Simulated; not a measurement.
# InGaP2: energy over volume and cell shape, part 2 of 2

A grid of calculations on InGaP2 (R3m, No. 160; 4 atoms in the cell), to see where the energy is lowest and how it rises around there.

DFT PBEsol, scalar-relativistic, plane waves, PAW. Earlier steps stand in the parts before.

### 9 The run at (20.30 Å³, 5.056)

input.yaml reads:

```yaml
crystal:
  lattice:
    - [1.9087723468, 1.1020302281, 6.4339625751]
    - [-1.9087723468, 1.1020302281, 6.4339625751]
    - [0.0, -2.2040604566, 6.4339625751]
  atoms:
    - { symbol: In, position: [0.5007151805, 0.5007151805, 0.5007151805] }
    - { symbol: Ga, position: [6.29082e-05, 6.29082e-05, 6.29082e-05] }
    - { symbol: P, position: [0.1193607922, 0.1193607922, 0.1193607922] }
    - { symbol: P, position: [0.6298601191, 0.6298601191, 0.6298601191] }
basis:
  ecutwfc: 420
kpoints:
  mp_grid: { grid: [9, 9, 9] }
hamiltonian:
  xc: pbesol
  pseudopotentials: { kind: paw, paw: { folder: soft_1 } }
scf:
  occupations: { method: gaussian, width: 0.05 }
output:
  forces: true
  stress: true
  eigenvalues: true
```

Launch:

```console
dft run input.yaml --threads 1 --pin off --max-ram 2048MiB --backend cpu --events-out ev --progress --plain --runs-dir out
```

What it wrote (excerpt; [...] marks lines left out):

```text
Warning: <dir> the record states the generating functional pbe (its physics header spells it `PBE`), which answers neither for hamiltonian.xc's functional nor for the pbesol family's — results may be inconsistent (PPs are generated against a specific XC)
[...]
Warning: RAYON_NUM_THREADS=1 ignored (pool sized by the plan → 1); use --threads N
[...]
Pseudopotentials: kind: paw
Pseudopotential: In, paw, valence charge 13, recommended cutoff 420 eV (normal), <dir>
Pseudopotential: Ga, paw, valence charge 13, recommended cutoff 420 eV (normal), <dir>
Pseudopotential: P, paw, valence charge 5, recommended cutoff 420 eV (normal), <dir>
Functional definition: PBEsol
[...]
Crystal: 4 atoms, lattice volume = 81.204 Å³
Basis set: ecut = 420 eV, 1599 PW (Γ), FFT grids on a1−a3, a2−a3, a3, exchange–correlation on 54×54×96 points (8 copies of the dense FFT grid, shifted against one another)
Bands: 22, of which v1, the nominal top of the filled ones, is band 18 counted from 1 (17 counted from 0)
Symmetry: 6 space group operations
Space group: R3m (ITA 160), of the structure as read, at distance tolerance 4.3e-5 Å
k-points: 85 of 729 (time reversal used)
[...]
SCF iter   1: F=—  HF=-10749.987637 eV  |F-HF|=—  |Δ(HF+E_count)|=         —  Δρ=4.27e-2  dr2=1.62e0  ethr=3.10e-3  ⟨swp⟩=7.2  Hψ=10275  notcnv=0
[...]
SCF iter   8: F=-10749.525507 eV  HF=-10749.525507 eV  |F-HF|=7.67e-8  |Δ(HF+E_count)|=   1.18e-6  Δρ=9.59e-6  dr2=6.63e-8  ethr=2.78e-10  ⟨swp⟩=9.3  Hψ=10664  notcnv=0
[...]
SCF converged after 8 iterations
Free energy (F): -10749.525507 eV
[...]
E sigma→0 (E₀):  -10749.525507 eV
Fermi energy:    9.187399 eV
[...]
--- Forces (eV/Å), atoms counted from 1 ---
  atom   1  In    -0.00000000    -0.00000000     0.62471563
  atom   2  Ga     0.00000000    -0.00000000     0.15765452
  atom   3  P      0.00000000     0.00000000    -0.57490237
  atom   4  P      0.00000000     0.00000000    -0.20748980
[...]
--- Stress (GPa, compression-positive) ---
       12.661120       0.000000       0.000000
        0.000000      12.661120       0.000000
        0.000000       0.000000       7.296786
  P = ⅓ Tr σ = 10.8730 GPa (108.730 kbar)
--- Band table (eV; the first three rows and the last of 85) ---
[... band rows left out ...]
[...]
```

It took 5.7 s on 1 thread of AMD EPYC 9R45 (Zen 5), shared host; peak memory 0.51 GiB.

Energy on the map's scale: 80 meV/atom.

### 10 Grid point (20.30 Å³, 5.193)

Changes to input.yaml since step 9:

```diff
@@ -2,5 +2,5 @@
   lattice:
-    - [1.9087723468, 1.1020302281, 6.4339625751]
-    - [-1.9087723468, 1.1020302281, 6.4339625751]
-    - [0.0, -2.2040604566, 6.4339625751]
+    - [1.8918494744, 1.0922598032, 6.5495828803]
+    - [-1.8918494744, 1.0922598032, 6.5495828803]
+    - [0.0, -2.1845196067, 6.5495828802]
   atoms:
```

Launch:

```console
dft run input.yaml --threads 1 --pin off --max-ram 2048MiB --backend cpu --events-out ev --progress --plain --runs-dir out
```

What it wrote (excerpt; [...] marks lines left out):

```text
[...]
SCF converged after 8 iterations
Free energy (F): -10749.452636 eV
[...]
E sigma→0 (E₀):  -10749.452636 eV
Fermi energy:    9.198253 eV
[...]
--- Forces (eV/Å), atoms counted from 1 ---
  atom   1  In     0.00000000    -0.00000000     0.97997963
  atom   2  Ga     0.00000000    -0.00000000     0.45527410
  atom   3  P      0.00000000     0.00000000    -0.95176764
  atom   4  P      0.00000000     0.00000000    -0.48350869
[...]
--- Stress (GPa, compression-positive) ---
       14.695603       0.000000       0.000000
        0.000000      14.695603       0.000000
        0.000000       0.000000       3.981477
  P = ⅓ Tr σ = 11.1242 GPa (111.242 kbar)
--- Band table (eV; the first three rows and the last of 85) ---
  k-point 0: bands = ["-6.4550", "-6.3843", "-6.3843", "-6.2773", "-6.2773", "-6.0184", "-5.9604", "-5.9604", "-5.7176", "-5.7176", "-4.4135", "-2.3827", "1.5769", "7.3623", "7.3623", "8.2201", "8.7161", "8.7161", "9.8808", "10.7021", "12.1144", "12.4751"]
[...]
```

Wall time 6.8 s (1 thread of AMD EPYC 9R45 (Zen 5), shared host); peak memory 0.52 GiB.

Energy on the map's scale: 98 meV/atom.

### 11 The map

49 points were computed. Energies in meV/atom, from the relaxed crystal:

```tsv
c/a of the conventional cell ↓, volume per atom (Å³) →	19.09	20.30	21.51	22.72	23.94	25.15	26.36
5.334	246	128	65	44	53	86	135
5.193	212	98	38	20	32	67	118
5.056	192	80	22	5	19	54	107
4.923	186	74	17	0	14	50	102
4.793	195	82	23	5	18	53	105
4.667	221	104	42	22	32	66	116
4.543	264	142	75	51	57	87	134
```

The band gap on the k-mesh (eV) at each point:

```
c/a of the conventional cell ↓, volume per atom (Å³) →  19.09  20.30  21.51  22.72  23.94  25.15  26.36
                                                 5.334   0.67   0.83   0.69   0.42   0.16   0.00   0.00
                                                 5.193   0.82   0.97   0.86   0.55   0.27   0.00   0.00
                                                 5.056   0.94   1.07   0.94   0.63   0.33   0.05   0.00
                                                 4.923   1.01   1.14   0.94   0.66   0.38   0.12   0.00
                                                 4.793   1.05   1.15   0.90   0.65   0.40   0.18   0.00
                                                 4.667   1.05   1.05   0.84   0.62   0.41   0.23   0.09
                                                 4.543   1.02   0.96   0.78   0.59   0.41   0.26   0.14
```

### 12 Results

What follows sums up all 2 parts.

| quantity | value |
| --- | --- |
| lowest point | (22.72 Å³, 4.923), 0 meV/atom |
| highest computed point | (19.09 Å³, 4.543), 264 meV/atom above the lowest |
| band gap on the k-mesh (eV) | 0.00 at (25.15 Å³, 5.193) to 1.15 at (20.30 Å³, 4.793); 0.66 at the lowest point |
| time for all points | 5.6 min on 1 thread, shared host |

The lowest computed point is at (22.72 Å³, 4.923), which is the relaxed crystal itself. No other kind of well shows on this grid. The highest computed point, (19.09 Å³, 4.543), lies 264 meV/atom above the lowest. Round the minimum the two coordinates are nearly uncoupled. The gap closes in part of the range.

These are semilocal Kohn-Sham gaps, which aren't the measured quantity. Such gaps usually fall short of the measured ones.
